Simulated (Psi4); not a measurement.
**BLYP/def2-TZVPPD run of BrCl (SMILES ClBr)**

What is the vertical electron affinity of BrCl at BLYP/def2-TZVPPD? 

The results are computed with Psi4 1.11.

10 further runs of the same task are left out: 7 that didn't finish, 3 set aside as unsound or not needed.

**Measured values to compare with.**

NIST CCCBDB quotes, for the gas: dipole moment 0.52 D.

The results are compared with them further down.

## (1) The molecule

BrCl: 2 atoms, total charge 0, spin state singlet. SMILES: `ClBr`. Geometry: the measured bond length.

Bond lengths: Cl1–Br2 2.136 Å.

## (2) Energy and gradient at BLYP/def2-TZVPPD

input.dat

```
memory 1.6 GB

molecule system {
  0 1
  Cl
  Br 1 r2

  r2 = 2.136065
  symmetry c1
}

set {
  basis def2-TZVPPD
  reference rks
  puream true
  e_convergence 1e-09
  d_convergence 1e-08
  scf_type pk
  dft_radial_points 99
  dft_spherical_points 590
}

e_tot, wfn = gradient('blyp', return_wfn=True)
oeprop(wfn, 'LOWDIN_CHARGES', 'DIPOLE', 'MAYER_INDICES')
```

The run is started by

```
$ psi4 -n 1 input.dat output.dat
```

output.dat:

```text
[...]
  Running in c1 symmetry.
[...]
  Nuclear repulsion =  147.402087646513593
[...]
  Multiplicity = 1
[...]
  Nalpha       = 26
  Nbeta        = 26
[...]
    Number of basis functions: 108
[...]
   @RKS iter   1: -3034.02776153250079   -1.10592e+00   1.48742e-02 DIIS/ADIIS
[...]
   @RKS iter  11: -3034.37806969870871    1.36424e-12   2.61212e-09 DIIS
[...]
    Orbital Energies [Eh]
    ---------------------
    Doubly Occupied:
       1A   -481.192037     2A   -100.763888     3A    -61.885038
       4A    -55.812595     5A    -55.806050     6A    -55.806050
       7A     -9.210198     8A     -8.447987     9A     -7.044491
      10A     -7.029757    11A     -7.029757    12A     -6.335084
      13A     -6.315409    14A     -6.315409    15A     -2.539797
      16A     -2.534783    17A     -2.534783    18A     -2.520373
      19A     -2.520373    20A     -0.819220    21A     -0.682858
      22A     -0.412658    23A     -0.341106    24A     -0.341106
      25A     -0.253845    26A     -0.253845
[...]
  @RKS Final Energy: -3034.37806969870871
   => Energetics <=
    Nuclear Repulsion Energy =            147.4020876465135927
    One-Electron Energy =               -4509.8692026784792688
    Two-Electron Energy =                1447.6331582163754774
    DFT Exchange-Correlation Energy =    -119.5441128831190554
    Empirical Dispersion Energy =           0.0000000000000000
    VV10 Nonlocal Energy =                  0.0000000000000000
    Total Energy =                      -3034.3780696987087140
[...]
  -Total Gradient:
     Atom            X                  Y                   Z
    ------   -----------------  -----------------  -----------------
       1       -0.000000000002    -0.000000000000     0.018704045324
       2        0.000000000004     0.000000000001    -0.018711065906
[...]
 Multipole Moments:
 ------------------------------------------------------------------------------------
     Multipole            Electronic (a.u.)      Nuclear  (a.u.)        Total (a.u.)
 ------------------------------------------------------------------------------------
 L = 1.  Multiply by 2.5417464519 to convert [e a0] to [Debye]
 Dipole X            :          0.0000000            0.0000000            0.0000000
 Dipole Y            :          0.0000000            0.0000000            0.0000000
 Dipole Z            :          4.3448550           -4.1717849            0.1730701
 Magnitude           :                                                    0.1730701
[...]
```

It took 46 s on 1 thread of AMD EPYC, shared host; peak memory 0.59 GiB.

## (3) The doublet anion

job.in

```
memory 1.6 GB

molecule geom {
  -1 2
  Cl     0.00000000     0.00000000     0.00000000
  Br     0.00000000     0.00000000     4.03657783
  units au
  symmetry c1
  no_reorient
  no_com
}

set basis def2-TZVPPD
set reference uks
set puream true
set e_convergence 1e-09
set d_convergence 1e-08
set scf_type pk
set dft_radial_points 99
set dft_spherical_points 590
set maxiter 100

e, wfn = gradient("blyp", return_wfn=True)
oeprop(wfn, "QUADRUPOLE", "LOWDIN_CHARGES", "MAYER_INDICES")
print_variables()
```

The run is started by

```
$ psi4 job.in job.out -n 1
```

job.out:

```text
[...]
  Running in c1 symmetry.
[...]
  Nuclear repulsion =  147.402087872042841
[...]
  Multiplicity = 2
[...]
  Nalpha       = 27
  Nbeta        = 26
[...]
    Number of basis functions: 108
[...]
   @UKS iter   1: -3033.90438868307683   -9.82553e-01   1.59932e-02 ADIIS/DIIS
[...]
   @UKS iter  12: -3034.41793915981452   -2.91038e-11   5.27665e-09 DIIS
[...]
   @S^2 Observed:                7.510176172E-01
[...]
    Orbital Energies [Eh]
    ---------------------
    Alpha Occupied:
       1A   -480.928197     2A   -100.497024     3A    -61.622489
       4A    -55.548436     5A    -55.544271     6A    -55.544271
       7A     -8.946863     8A     -8.187188     9A     -6.778359
      10A     -6.768003    11A     -6.768003    12A     -6.069486
      13A     -6.057296    14A     -6.057296    15A     -2.276092
      16A     -2.272814    17A     -2.272814    18A     -2.263733
      19A     -2.263733    20A     -0.574769    21A     -0.442506
      22A     -0.171768    23A     -0.109861    24A     -0.109861
      25A     -0.023455    26A     -0.023455    27A      0.065510
    Alpha Virtual:
[...]
  @UKS Final Energy: -3034.41793915981452
   => Energetics <=
    Nuclear Repulsion Energy =            147.4020878720428414
    One-Electron Energy =               -4523.1911911041988787
    Two-Electron Energy =                1461.1737188776526182
    DFT Exchange-Correlation Energy =    -119.8025548053108906
    Empirical Dispersion Energy =           0.0000000000000000
    VV10 Nonlocal Energy =                  0.0000000000000000
    Total Energy =                      -3034.4179391598145230
[...]
  -Total Gradient:
     Atom            X                  Y                   Z
    ------   -----------------  -----------------  -----------------
       1        0.000000000001     0.000000000001     0.130585563025
       2       -0.000000000000    -0.000000000001    -0.130592493332
[...]
 Multipole Moments:
 ------------------------------------------------------------------------------------
     Multipole            Electronic (a.u.)      Nuclear  (a.u.)        Total (a.u.)
 ------------------------------------------------------------------------------------
 L = 1.  Multiply by 2.5417464519 to convert [e a0] to [Debye]
 Dipole X            :         -0.0000000            0.0000000           -0.0000000
 Dipole Y            :         -0.0000000            0.0000000           -0.0000000
 Dipole Z            :       -143.5566879          141.2802240           -2.2764638
 Magnitude           :                                                    2.2764638
 L = 2.  Multiply by 1.3450342976 to convert [e a0^2] to [Debye ang]
 Quadrupole XX       :        -27.8371630            0.0000000          -27.8371630
 Quadrupole XY       :          0.0000000            0.0000000            0.0000000
[...]
```

It took 72 s on 1 thread of AMD EPYC, shared host; peak memory 0.59 GiB.

## (4) Results

At BLYP/def2-TZVPPD:

| quantity | value |
| --- | --- |
| singlet BrCl: total energy | -3034.37807 Eh |
| singlet BrCl: dipole moment | 0.44 D |
| singlet BrCl: HOMO energy | -6.91 eV |
| singlet BrCl: LUMO energy | -4.30 eV |
| singlet BrCl: HOMO–LUMO gap | 2.61 eV |
| singlet BrCl: largest force on an atom | 0.962 eV/Å |
| doublet anion: total energy | -3034.41794 Eh |
| doublet anion: HOMO energy (highest over α and β) | 1.78 eV |
| doublet anion: LUMO energy (lowest over α and β) | 2.39 eV |
| doublet anion: ⟨S²⟩ | 0.751 |
| doublet anion: largest force on an atom | 6.715 eV/Å |
| vertical electron affinity (to the doublet anion) | 1.085 eV |

In words: At fixed nuclei the extra electron is bound by 1.08 eV (105 kJ/mol). The largest force (singlet BrCl) is 0.96 eV/Å: the shape isn't a stationary point for this species at this level. At BLYP/def2-TZVPPD: The measured dipole moment is 0.52 D (NIST CCCBDB); the computed value is 0.08 D (15 %) too low. The HOMO (doublet anion) lies at positive energy, 1.78 eV, as semi-local functionals often give for anions; only total energies tell whether the electron is bound.
